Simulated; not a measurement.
# RbH3O2: one candidate structure, part 2 of 4

Where does RbH3O2 go from the start given, structure listed in a database for this formula (Cmc2_1, No. 36)?

DFT PBE, scalar-relativistic, plane waves, PAW. The steps go on from the part before.

## 3. Relaxing cell and atoms

File input.yaml:

```yaml
crystal:
  lattice:
    - [2.110517715, -5.43728332, 0.0]
    - [2.110517715, 5.43728332, 0.0]
    - [0.0, 0.0, 5.93979116]
  atoms:
    - { symbol: Rb, position: [0.15367995, 0.84632005, 0.26461594] }
    - { symbol: Rb, position: [0.84632005, 0.15367995, 0.76461594] }
    - { symbol: H, position: [0.51038996, 0.48961004, 0.02159986] }
    - { symbol: H, position: [0.48961004, 0.51038996, 0.52159986] }
    - { symbol: H, position: [0.08510557, 0.30091466, 0.2994454] }
    - { symbol: H, position: [0.91489443, 0.69908534, 0.7994454] }
    - { symbol: H, position: [0.30091466, 0.08510557, 0.7994454] }
    - { symbol: H, position: [0.69908534, 0.91489443, 0.2994454] }
    - { symbol: O, position: [0.15861019, 0.84138981, 0.75543227] }
    - { symbol: O, position: [0.53339787, 0.46660213, 0.86356013] }
    - { symbol: O, position: [0.84138981, 0.15861019, 0.25543227] }
    - { symbol: O, position: [0.46660213, 0.53339787, 0.36356013] }
basis:
  ecutwfc: 420
kpoints:
  mp_grid: { grid: [6, 6, 4] }
hamiltonian:
  xc: pbe
scf:
  occupations: { method: gaussian, width: 0.02 }
output:
  forces: true
  stress: true
  eigenvalues: true
relax:
  adjacent_minimum: "off"
  f_tol: 0.01
  max_steps: 80
  cell: { stress_tol: 0.05 }
```

The run is started by

```
dft run input.yaml --threads 1 --pin off --max-ram 2560MiB --backend cpu --events-out ev --progress --plain --runs-dir out
```

The program printed:

```text
Warning: RAYON_NUM_THREADS=1 ignored (pool sized by the plan → 1); use --threads N
Engine: dft, aarch64-unknown-linux-gnu
Pseudopotentials: kind: paw
Pseudopotential: Rb, paw, valence charge 9, recommended cutoff 420 eV (normal), Rb.paw
Pseudopotential: H, paw, valence charge 1, recommended cutoff 420 eV (normal), H.paw
Pseudopotential: O, paw, valence charge 6, recommended cutoff 420 eV (normal), O.paw
Functional definition: PBE
  parameter kappa = 0.804
  parameter beta = 0.06672455060314922
  exchange = pbe_x(kappa = kappa, mu = beta*pi^2/3)
  correlation = pbe_c(beta = beta)
Crystal: 12 atoms, lattice volume = 136.324 Å³
Basis set: ecut = 420 eV, 2619 PW (Γ), exchange–correlation on 80×80×80 points (8 copies of the dense FFT grid, shifted against one another)
Bands: 36, of which v1, the nominal top of the filled ones, is band 24 counted from 1 (23 counted from 0)
Symmetry: 4 space group operations
Space group: Cmc21 (ITA 36), of the structure as read, at distance tolerance 5.1e-5 Å
k-points: 39 of 144 (time reversal used)
Non-local potential: Rb, projectors of the file, l = 0: 3, l = 1: 2, l = 2: 2
Non-local potential: H, projectors of the file, l = 0: 2, l = 1: 1
Non-local potential: O, projectors of the file, l = 0: 2, l = 1: 2, l = 2: 1
PAW form: soft (Blöchl's): semilocal exchange-correlation on the pseudo side does not see the compensation charge
PAW one-centre angular grid: Rb, 110 points (default); XC on 64 Gauss nodes
PAW one-centre angular grid: H, 110 points (default); XC on 64 Gauss nodes
PAW one-centre angular grid: O, 110 points (default); XC on 64 Gauss nodes
Initial density: superposition of atomic densities (neutral atoms: chi_scale 0, normalization atom), corrected by the library's trained network
Initial wavefunctions: pseudopotential atomic-orbital guess
Functional: x = pbe(κ = 0.804, μ = 0.2195149727645171), c = pbe(β = 0.06672455060314922)
SCF iter   1: F=—  HF=-8904.385693 eV  |F-HF|=—  |Δ(HF+E_count)|=         —  Δρ=2.55e-3  dr2=4.76e-3  ethr=1.77e-3  ⟨swp⟩=7.2  Hψ=7545  notcnv=0  defer=21
preconditioner: auto → Resta (q_TF=auto, 2.293 Å⁻¹)  ε∞=2.7  [insulator: Δε(μ)=4.546 eV  Ē_g=15.991 eV  σ=0.020 eV  W_gap=1.00  n_scr=26 (ndim 8)  ℏωp=21.1 eV  f_vac=0.073  D(μ)=0.00/eV (n_scr^D=0)  ε∞_Penn≈2.7]
SCF iter   2: F=—  HF=-8904.383408 eV  |F-HF|=—  |Δ(HF+E_count)|=   2.28e-3  Δρ=1.16e-3  dr2=9.66e-4  ethr=9.92e-6  ⟨swp⟩=3.5  Hψ=3128  notcnv=0  defer=229
SCF iter   3: F=—  HF=-8904.383203 eV  |F-HF|=—  |Δ(HF+E_count)|=   2.05e-4  Δρ=4.55e-4  dr2=2.39e-4  ethr=2.01e-6  ⟨swp⟩=2.0  Hψ=1889  notcnv=0  defer=229
SCF iter   4: F=—  HF=-8904.383281 eV  |F-HF|=—  |Δ(HF+E_count)|=   7.82e-5  Δρ=9.36e-5  dr2=1.10e-5  ethr=4.99e-7  ⟨swp⟩=2.0  Hψ=2177  notcnv=0  defer=229
SCF iter   5: F=—  HF=-8904.383128 eV  |F-HF|=—  |Δ(HF+E_count)|=   1.54e-4  Δρ=4.42e-5  dr2=2.18e-6  ethr=2.29e-8  ⟨swp⟩=2.0  Hψ=2111  notcnv=0  defer=229
SCF iter   6: F=—  HF=-8904.383129 eV  |F-HF|=—  |Δ(HF+E_count)|=   9.48e-7  Δρ=2.40e-5  dr2=6.40e-7  ethr=4.55e-9  ⟨swp⟩=2.8  Hψ=2040  notcnv=0  defer=229
SCF iter   7: F=-8904.383128 eV  HF=-8904.383128 eV  |F-HF|=1.58e-8  |Δ(HF+E_count)|=   8.97e-8  Δρ=4.88e-6  dr2=2.91e-8  ethr=2.08e-10  ⟨swp⟩=10.0  Hψ=7654  notcnv=0
SCF 1 converged in 7 iterations: F = -8904.383128 eV  dr2 = 2.91e-8
relax step   1: F+E_penalty+E_count = -8904.38312847 eV  Δ(F+E_penalty+E_count) = +0.000e0 eV  max|allowed force component| = 3.792e-1 eV/Å  Δτ_max = 0.0000 Å  P = +2.585 GPa  Ω = 136.324 Å³  (7 SCF iters, dr2 threshold 1.00e-7 eV, accepted)
Crystal: 12 atoms, lattice volume = 147.516 Å³
Basis set: ecut = 420 eV, 2917 PW (Γ), exchange–correlation on 80×80×80 points (8 copies of the dense FFT grid, shifted against one another)
Initial density: handed on by an earlier stage of this run
Initial wavefunctions: those handed on with the density
iter 1 solved again at ethr=1.14e-4 eV; its pass at ethr=3.10e-3 eV (dr2=5.48e-2 eV) is discarded
SCF iter   1: F=—  HF=-8904.398652 eV  |F-HF|=—  |Δ(HF+E_count)|=         —  Δρ=8.49e-3  dr2=4.92e-2  ethr=1.14e-4  ⟨swp⟩=2.5  Hψ=8224  notcnv=0
preconditioner: auto → Resta (q_TF=auto, 2.263 Å⁻¹)  ε∞=2.7  [insulator: Δε(μ)=4.268 eV  Ē_g=15.643 eV  σ=0.020 eV  W_gap=1.00  n_scr=28 (ndim 8)  ℏωp=20.3 eV  f_vac=0.108  D(μ)=0.00/eV (n_scr^D=0)  ε∞_Penn≈2.7]
SCF iter   2: F=—  HF=-8904.395974 eV  |F-HF|=—  |Δ(HF+E_count)|=   2.68e-3  Δρ=4.46e-3  dr2=1.30e-2  ethr=1.03e-4  ⟨swp⟩=2.6  Hψ=2423  notcnv=0
SCF iter   3: F=—  HF=-8904.398495 eV  |F-HF|=—  |Δ(HF+E_count)|=   2.52e-3  Δρ=1.90e-3  dr2=4.39e-3  ethr=2.70e-5  ⟨swp⟩=3.7  Hψ=2822  notcnv=0
SCF iter   4: F=—  HF=-8904.397853 eV  |F-HF|=—  |Δ(HF+E_count)|=   6.42e-4  Δρ=3.76e-4  dr2=2.18e-4  ethr=9.14e-6  ⟨swp⟩=2.0  Hψ=2441  notcnv=0
SCF iter   5: F=—  HF=-8904.397879 eV  |F-HF|=—  |Δ(HF+E_count)|=   2.61e-5  Δρ=2.14e-4  dr2=4.45e-5  ethr=4.54e-7  ⟨swp⟩=2.0  Hψ=2479  notcnv=0
SCF iter   6: F=—  HF=-8904.397879 eV  |F-HF|=—  |Δ(HF+E_count)|=   1.20e-7  Δρ=5.66e-5  dr2=3.51e-6  ethr=9.28e-8  ⟨swp⟩=2.0  Hψ=2193  notcnv=0
SCF iter   7: F=-8904.397883 eV  HF=-8904.397883 eV  |F-HF|=4.89e-7  |Δ(HF+E_count)|=   3.26e-6  Δρ=1.11e-5  dr2=1.90e-7  ethr=2.50e-9  ⟨swp⟩=7.7  Hψ=6946  notcnv=0
SCF 2 converged in 7 iterations: F = -8904.397883 eV  dr2 = 1.90e-7
relax step   2: F+E_penalty+E_count = -8904.39788315 eV  Δ(F+E_penalty+E_count) = -1.475e-2 eV  max|allowed force component| = 2.012e-1 eV/Å  Δτ_max = 0.0562 Å  P = -0.288 GPa  Ω = 147.516 Å³  energy of the carried Pulay correction = -3.451e-2 eV  (7 SCF iters, dr2 threshold 1.20e-6 eV, accepted)
Crystal: 12 atoms, lattice volume = 145.141 Å³
Basis set: ecut = 420 eV, 2849 PW (Γ), exchange–correlation on 80×80×80 points (8 copies of the dense FFT grid, shifted against one another)
iter 1 solved again at ethr=1.01e-5 eV; its pass at ethr=3.10e-3 eV (dr2=4.85e-3 eV) is discarded
SCF iter   1: F=—  HF=-8904.415756 eV  |F-HF|=—  |Δ(HF+E_count)|=         —  Δρ=3.19e-3  dr2=4.65e-3  ethr=1.01e-5  ⟨swp⟩=3.1  Hψ=7742  notcnv=0
preconditioner: auto → Resta (q_TF=auto, 2.269 Å⁻¹)  ε∞=2.7  [insulator: Δε(μ)=4.260 eV  Ē_g=15.686 eV  σ=0.020 eV  W_gap=1.00  n_scr=28 (ndim 8)  ℏωp=20.4 eV  f_vac=0.086  D(μ)=0.00/eV (n_scr^D=0)  ε∞_Penn≈2.7]
SCF iter   2: F=—  HF=-8904.415600 eV  |F-HF|=—  |Δ(HF+E_count)|=   1.56e-4  Δρ=1.63e-3  dr2=1.28e-3  ethr=9.68e-6  ⟨swp⟩=1.0  Hψ=1404  notcnv=0
SCF iter   3: F=—  HF=-8904.415794 eV  |F-HF|=—  |Δ(HF+E_count)|=   1.94e-4  Δρ=5.96e-4  dr2=3.68e-4  ethr=2.67e-6  ⟨swp⟩=2.0  Hψ=2257  notcnv=0
SCF iter   4: F=—  HF=-8904.415646 eV  |F-HF|=—  |Δ(HF+E_count)|=   1.48e-4  Δρ=1.14e-4  dr2=1.32e-5  ethr=7.66e-7  ⟨swp⟩=2.0  Hψ=2262  notcnv=0
SCF iter   5: F=—  HF=-8904.415656 eV  |F-HF|=—  |Δ(HF+E_count)|=   9.45e-6  Δρ=5.95e-5  dr2=4.41e-6  ethr=2.74e-8  ⟨swp⟩=2.8  Hψ=2410  notcnv=0
SCF iter   6: F=-8904.415656 eV  HF=-8904.415656 eV  |F-HF|=9.07e-8  |Δ(HF+E_count)|=   2.80e-7  Δρ=1.92e-5  dr2=3.98e-7  ethr=2.50e-9  ⟨swp⟩=5.7  Hψ=7219  notcnv=0
SCF 3 converged in 6 iterations: F = -8904.415656 eV  dr2 = 3.98e-7
relax step   3: F+E_penalty+E_count = -8904.41565598 eV  Δ(F+E_penalty+E_count) = -1.777e-2 eV  max|allowed force component| = 1.044e-1 eV/Å  Δτ_max = 0.0293 Å  P = +0.055 GPa  Ω = 145.141 Å³  energy of the carried Pulay correction = -2.742e-2 eV  (6 SCF iters, dr2 threshold 1.20e-6 eV, accepted)
[... from here on, the SCF cycles and remarks between the steps are left out ...]
relax step   4: F+E_penalty+E_count = -8904.41644954 eV  Δ(F+E_penalty+E_count) = -7.936e-4 eV  max|allowed force component| = 1.461e-1 eV/Å  Δτ_max = 0.0698 Å  P = -0.055 GPa  Ω = 145.059 Å³  energy of the carried Pulay correction = -2.717e-2 eV  (7 SCF iters, dr2 threshold 6.82e-7 eV, accepted)
relax step   5: F+E_penalty+E_count = -8904.42244460 eV  Δ(F+E_penalty+E_count) = -5.995e-3 eV  max|allowed force component| = 5.874e-2 eV/Å  Δτ_max = 0.0616 Å  P = -0.049 GPa  Ω = 144.948 Å³  energy of the carried Pulay correction = -2.683e-2 eV  (6 SCF iters, dr2 threshold 1.20e-6 eV, accepted)
relax step   6: F+E_penalty+E_count = -8904.42004059 eV  Δ(F+E_penalty+E_count) = +2.404e-3 eV  max|allowed force component| = 1.355e-1 eV/Å  Δτ_max = 0.0301 Å  P = +0.136 GPa  Ω = 145.459 Å³  energy of the carried Pulay correction = -2.837e-2 eV  (7 SCF iters, dr2 threshold 2.16e-7 eV, rejected (line search))
relax step   7: F+E_penalty+E_count = -8904.42234609 eV  Δ(F+E_penalty+E_count) = +9.851e-5 eV  max|allowed force component| = 1.883e-2 eV/Å  Δτ_max = 0.0147 Å  P = +0.022 GPa  Ω = 145.247 Å³  energy of the carried Pulay correction = -2.774e-2 eV  (9 SCF iters, accepted)
relax step   8: F+E_penalty+E_count = -8904.42230216 eV  Δ(F+E_penalty+E_count) = +4.393e-5 eV  max|allowed force component| = 4.057e-3 eV/Å  Δτ_max = 0.0018 Å  P = +0.000 GPa  Ω = 145.270 Å³  energy of the carried Pulay correction = -2.780e-2 eV  (6 SCF iters, dr2 threshold 2.22e-8 eV, accepted)
relax step   9: F+E_penalty+E_count = -8904.46190187 eV  Δ(F+E_penalty+E_count) = -3.960e-2 eV  max|allowed force component| = 6.776e-3 eV/Å  Δτ_max = 0.0000 Å  P = +0.372 GPa  Ω = 145.270 Å³  stress off target by 5.50e-1 GPa  SCF on the basis re-selected at this cell (its energy is not comparable with the rows above)  (7 SCF iters)
relax step  10: F+E_penalty+E_count = -8904.46036010 eV  Δ(F+E_penalty+E_count) = +1.542e-3 eV  max|allowed force component| = 2.046e-2 eV/Å  Δτ_max = 0.0155 Å  P = +0.177 GPa  Ω = 146.764 Å³  energy of the carried Pulay correction = -4.603e-3 eV  (5 SCF iters, dr2 threshold 7.57e-7 eV, accepted)
relax step  11: F+E_penalty+E_count = -8904.45835441 eV  Δ(F+E_penalty+E_count) = +2.006e-3 eV  max|allowed force component| = 1.658e-2 eV/Å  Δτ_max = 0.0177 Å  P = +0.025 GPa  Ω = 147.686 Å³  energy of the carried Pulay correction = -7.574e-3 eV  (7 SCF iters, dr2 threshold 1.46e-7 eV, accepted)
relax step  12: F+E_penalty+E_count = -8904.45851697 eV  Δ(F+E_penalty+E_count) = -1.626e-4 eV  max|allowed force component| = 9.810e-3 eV/Å  Δτ_max = 0.0094 Å  P = +0.020 GPa  Ω = 147.699 Å³  energy of the carried Pulay correction = -7.635e-3 eV  (7 SCF iters, dr2 threshold 1.72e-8 eV, accepted)
relax step  13: F+E_penalty+E_count = -8904.46683240 eV  Δ(F+E_penalty+E_count) = -8.315e-3 eV  max|allowed force component| = 1.064e-2 eV/Å  Δτ_max = 0.0000 Å  P = +0.056 GPa  Ω = 147.699 Å³  stress off target by 1.18e-1 GPa  SCF on the basis re-selected at this cell (its energy is not comparable with the rows above)  (6 SCF iters)
relax step  14: F+E_penalty+E_count = -8904.46556845 eV  Δ(F+E_penalty+E_count) = +1.264e-3 eV  max|allowed force component| = 6.421e-2 eV/Å  Δτ_max = 0.0107 Å  P = +0.053 GPa  Ω = 148.067 Å³  energy of the carried Pulay correction = -1.122e-3 eV  (7 SCF iters, dr2 threshold 3.48e-8 eV, rejected (line search))
relax step  15: F+E_penalty+E_count = -8904.46628509 eV  Δ(F+E_penalty+E_count) = +5.473e-4 eV  max|allowed force component| = 4.200e-3 eV/Å  Δτ_max = 0.0014 Å  P = +0.017 GPa  Ω = 147.947 Å³  energy of the carried Pulay correction = -7.442e-4 eV  (8 SCF iters, accepted)
relax step  16: F+E_penalty+E_count = -8904.46566428 eV  Δ(F+E_penalty+E_count) = +6.208e-4 eV  max|allowed force component| = 4.309e-3 eV/Å  Δτ_max = 0.0057 Å  P = +0.006 GPa  Ω = 148.181 Å³  energy of the carried Pulay correction = -1.467e-3 eV  (7 SCF iters, dr2 threshold 8.40e-9 eV, accepted)
iter 1 solved again at ethr=2.14e-7 eV; its pass at ethr=3.10e-3 eV (dr2=1.03e-4 eV) is discarded
SCF iter   1: F=—  HF=-8904.466889 eV  |F-HF|=—  |Δ(HF+E_count)|=         —  Δρ=7.68e-5  dr2=4.18e-7  ethr=2.14e-7  ⟨swp⟩=4.2  Hψ=12068  notcnv=0
preconditioner: auto → Resta (q_TF=auto, 2.261 Å⁻¹)  ε∞=2.7  [insulator: Δε(μ)=4.148 eV  Ē_g=15.615 eV  σ=0.020 eV  W_gap=1.00  n_scr=28 (ndim 8)  ℏωp=20.2 eV  f_vac=0.099  D(μ)=0.00/eV (n_scr^D=0)  ε∞_Penn≈2.7]
SCF iter   2: F=—  HF=-8904.467109 eV  |F-HF|=—  |Δ(HF+E_count)|=   2.20e-4  Δρ=3.86e-5  dr2=1.14e-7  ethr=8.70e-10  ⟨swp⟩=3.0  Hψ=2502  notcnv=0
SCF iter   3: F=—  HF=-8904.467176 eV  |F-HF|=—  |Δ(HF+E_count)|=   6.78e-5  Δρ=9.44e-6  dr2=2.44e-8  ethr=2.37e-10  ⟨swp⟩=2.0  Hψ=2203  notcnv=0
SCF iter   4: F=—  HF=-8904.467179 eV  |F-HF|=—  |Δ(HF+E_count)|=   3.08e-6  Δρ=6.16e-7  dr2=2.63e-10  ethr=5.07e-11  ⟨swp⟩=2.0  Hψ=2184  notcnv=0
SCF iter   5: F=-8904.467179 eV  HF=-8904.467179 eV  |F-HF|=3.35e-10  |Δ(HF+E_count)|=  4.60e-10  Δρ=2.92e-7  dr2=4.81e-11  ethr=1.00e-12  ⟨swp⟩=6.2  Hψ=5161  notcnv=0
SCF 17 converged in 5 iterations: F = -8904.467179 eV  dr2 = 4.81e-11
relax step  17: F+E_penalty+E_count = -8904.46717944 eV  Δ(F+E_penalty+E_count) = -1.515e-3 eV  max|allowed force component| = 4.098e-3 eV/Å  Δτ_max = 0.0000 Å  P = +0.009 GPa  Ω = 148.181 Å³  stress off target by 2.95e-2 GPa  SCF on the basis re-selected at this cell (its energy is not comparable with the rows above)  (5 SCF iters)
basis re-selected at this cell: Δ(F+E_penalty+E_count) = -1.515e-3 eV, ΔP = +0.003 GPa vs the last step (what re-selecting the basis moved, of the pressure what is left beyond the Pulay correction that the steps carried, after the strain that the cell walked since its last selection, with what the two solves' SCF thresholds leave and, on support functions, any second-order correction that the steps lacked; it is no measure of the basis error at this ecutwfc). This SCF's stress stands 2.95e-2 GPa from its target on what of the cell is left free (relax.cell.stress_tol is 5.00e-2 GPa) and its largest allowed force component is 4.10e-3 eV/Å (relax.f_tol is 1.00e-2 eV/Å): within both
SCF converged after 5 iterations
Free energy (F): -8904.467179 eV
Harris-Foulkes:  -8904.467179 eV  (|F-HF|=3.35e-10)
Internal energy: -8904.467179 eV  (E = F + TS)
E sigma→0 (E₀):  -8904.467179 eV
Fermi energy:    3.804172 eV
--- Per-component energies (eV) ---
  E_band       = -319.931733
  E_kinetic    = 1171.494515
  E_local      = -2979.449918  (includes V_loc(G=0)·N_el)
  E_nonlocal   = 548.290337
  E_hartree    = 941.805507
  E_xc         = -611.856326
  E_vxc        = -722.031459  (∫ρ·V_xc dr)
  E_paw        = -5872.458458  (= ΣΔE_a)
  E_vpaw       = -221.849103  (= ΣTr[D̂ρ^β])
  E_aug_tail   = 0.002905  (compensation charges beyond the density's cutoff)
  E_ewald      = -2102.295741
  E_smearing   = -0.000000  (= −TS)
  E_closure    = -0.000000  (closes the sum)
  Σ components = -8904.467179   (vs F -8904.467179, Δ=0.00e0)
--- Forces (eV/Å), atoms counted from 1 ---
  atom   1  Rb     0.00000000    -0.00116317    -0.00017229
  atom   2  Rb    -0.00000000     0.00116317    -0.00017229
  atom   3  H      0.00000000     0.00012133     0.00296222
  atom   4  H      0.00000000    -0.00012133     0.00296222
  atom   5  H      0.00102452    -0.00072880    -0.00025400
  atom   6  H     -0.00102452     0.00072880    -0.00025400
  atom   7  H      0.00102452     0.00072880    -0.00025400
  atom   8  H     -0.00102452    -0.00072880    -0.00025400
  atom   9  O      0.00000000    -0.00409841    -0.00120722
  atom  10  O      0.00000000     0.00197303    -0.00107396
  atom  11  O     -0.00000000     0.00409841    -0.00120722
  atom  12  O     -0.00000000    -0.00197303    -0.00107396
  max |Σ_I F_I| component: 1.52e-6 eV/Å
--- Stress (GPa, compression-positive) ---
       -0.004939       0.000000       0.000000
        0.000000       0.029471      -0.000000
        0.000000      -0.000000       0.001375
  P = ⅓ Tr σ = 0.0086 GPa (0.086 kbar)
--- Band table (eV; the first three rows and the last of 39) ---
  k-point 0: bands = ["-22.9211", "-22.8872", "-16.6415", "-16.5991", "-14.8827", "-14.5929", "-7.2338", "-7.1214", "-6.9795", "-6.9652", "-6.9504", "-6.8665", "-4.5816", "-4.5075", "-3.2685", "-1.8966", "-1.2445", "-0.7173", "0.7551", "0.7629", "1.2634", "1.4473", "1.6126", "1.6728", "5.8780", "8.8962", "9.1401", "9.5727", "9.8436", "10.7684", "10.8847", "10.9567", "11.2629", "11.5245", "11.8442", "11.9048"]
  k-point 1: bands = ["-22.9156", "-22.8915", "-16.6403", "-16.6105", "-14.8432", "-14.6382", "-7.1562", "-7.1072", "-6.9926", "-6.9488", "-6.9348", "-6.8753", "-4.5781", "-4.5255", "-3.0571", "-2.0636", "-1.2423", "-0.9135", "0.6218", "0.6230", "1.3145", "1.4799", "1.5588", "1.6394", "6.3947", "8.7546", "8.9294", "9.4687", "9.6197", "10.9814", "10.9906", "11.2091", "11.4267", "11.6769", "12.0467", "12.2865"]
  k-point 2: bands = ["-22.9029", "-22.9029", "-16.6304", "-16.6304", "-14.7436", "-14.7436", "-7.0793", "-7.0793", "-6.9744", "-6.9744", "-6.9017", "-6.9017", "-4.5590", "-4.5590", "-2.5433", "-2.5433", "-1.1698", "-1.1698", "0.4949", "0.4949", "1.4346", "1.4346", "1.5592", "1.5592", "7.5435", "7.5435", "9.0523", "9.0523", "10.4883", "10.4883", "11.3269", "11.3269", "11.6569", "11.6569", "12.5547", "12.5547"]
  k-point 38: bands = ["-22.9014", "-22.9014", "-16.6443", "-16.6443", "-14.7376", "-14.7376", "-7.0648", "-7.0648", "-6.9309", "-6.9309", "-6.9291", "-6.9291", "-4.4886", "-4.4886", "-2.5500", "-2.5500", "-1.1680", "-1.1680", "0.4341", "0.4341", "1.2925", "1.2925", "1.4666", "1.4666", "8.4280", "8.4280", "8.8933", "8.8933", "9.4918", "9.4918", "11.3610", "11.3610", "11.7666", "11.7666", "12.3411", "12.3411"]
--- Relaxed structure (14 steps of the walk, 12 accepted, 3 SCFs on fresh bases) ---
  F+E_penalty+E_count = -8904.46717944 eV   max|allowed force component| = 4.098e-3 eV/Å   (the final SCF, on the basis selected at the relaxed cell)
  cell:  # Å, volume = 148.1813 Å³
    - [2.1145449079858927, -5.7568139896304285, 9.349003794748456e-18]
    - [2.1145449079858927, 5.7568139896304285, 9.349003794748447e-18]
    - [2.631161524974612e-17, -5.112289648858826e-33, 6.086453097450881]
  atoms:
    - { symbol: Rb, position: [0.15232727109651112, 0.8476727289034889, 0.2816151392689268] }
    - { symbol: Rb, position: [0.8476727289034889, 0.15232727109651112, 0.7816151392689266] }
    - { symbol: H, position: [0.5125949190278456, 0.48740508097215457, 0.0014421366362445283] }
    - { symbol: H, position: [0.48740508097215457, 0.5125949190278456, 0.5014421366362446] }
    - { symbol: H, position: [0.08319869887683659, 0.30274414480431533, 0.3014265483515218] }
    - { symbol: H, position: [0.9168013011231636, 0.6972558551956848, 0.8014265483515217] }
    - { symbol: H, position: [0.30274414480431533, 0.08319869887683659, 0.8014265483515217] }
    - { symbol: H, position: [0.6972558551956848, 0.9168013011231636, 0.3014265483515218] }
    - { symbol: O, position: [0.16195574354082332, 0.8380442564591767, 0.7735124790494838] }
    - { symbol: O, position: [0.5310553589204529, 0.4689446410795472, 0.8446761483423016] }
    - { symbol: O, position: [0.8380442564591767, 0.16195574354082332, 0.2735124790494838] }
    - { symbol: O, position: [0.4689446410795472, 0.5310553589204529, 0.34467614834230115] }
```

Run time: 5.3 min. Hardware: 1 thread of Arm Neoverse V2, shared host; peak memory 0.51 GiB.

Step by step:

```
step  E - E(step 1) (eV/cell)  largest force component (eV/Å)  pressure (GPa)  volume (Å³)
   1                   0.0000                          0.3792            2.59       136.32
   2                  -0.0148                          0.2012           -0.29       147.52
   3                  -0.0325                          0.1044            0.05       145.14
   4                  -0.0333                          0.1461           -0.06       145.06
   5                  -0.0393                          0.0587           -0.05       144.95
   6                  -0.0369                          0.1355            0.14       145.46
   7                  -0.0392                          0.0188            0.02       145.25
   8                  -0.0392                          0.0041            0.00       145.27
   9                  -0.0788                          0.0068            0.37       145.27
  10                  -0.0772                          0.0205            0.18       146.76
  11                  -0.0752                          0.0166            0.03       147.69
  12                  -0.0754                          0.0098            0.02       147.70
  13                  -0.0837                          0.0106            0.06       147.70
  14                  -0.0824                          0.0642            0.05       148.07
  15                  -0.0832                          0.0042            0.02       147.95
  16                  -0.0825                          0.0043            0.01       148.18
  17                  -0.0841                          0.0041            0.01       148.18
```

Step 1 is the start. Steps 9, 13, 17 each repeat the geometry before them on a plane-wave basis chosen anew, so the energy can jump there without any move. Steps 6, 14 were tried and not accepted.

Lengths and angles in the start's conventional setting:

|  | before | after | change |
| --- | --- | --- | --- |
| a (Å) | 4.221 | 4.229 | +0.2 % |
| b (Å) | 10.875 | 11.514 | +5.9 % |
| c (Å) | 5.940 | 6.086 | +2.5 % |
| volume (Å³/atom) | 11.36 | 12.35 | +8.7 % |
| shortest distance (Å) | 0.971 | 0.978 | +0.6 % |
| space group (0.01 Å) | Cmc2_1 | Cmc2_1 | same |

Forces and stress were held to the start's 4 operations: a distortion of lower symmetry was not tested.

(Continued in part 3 of 4.)
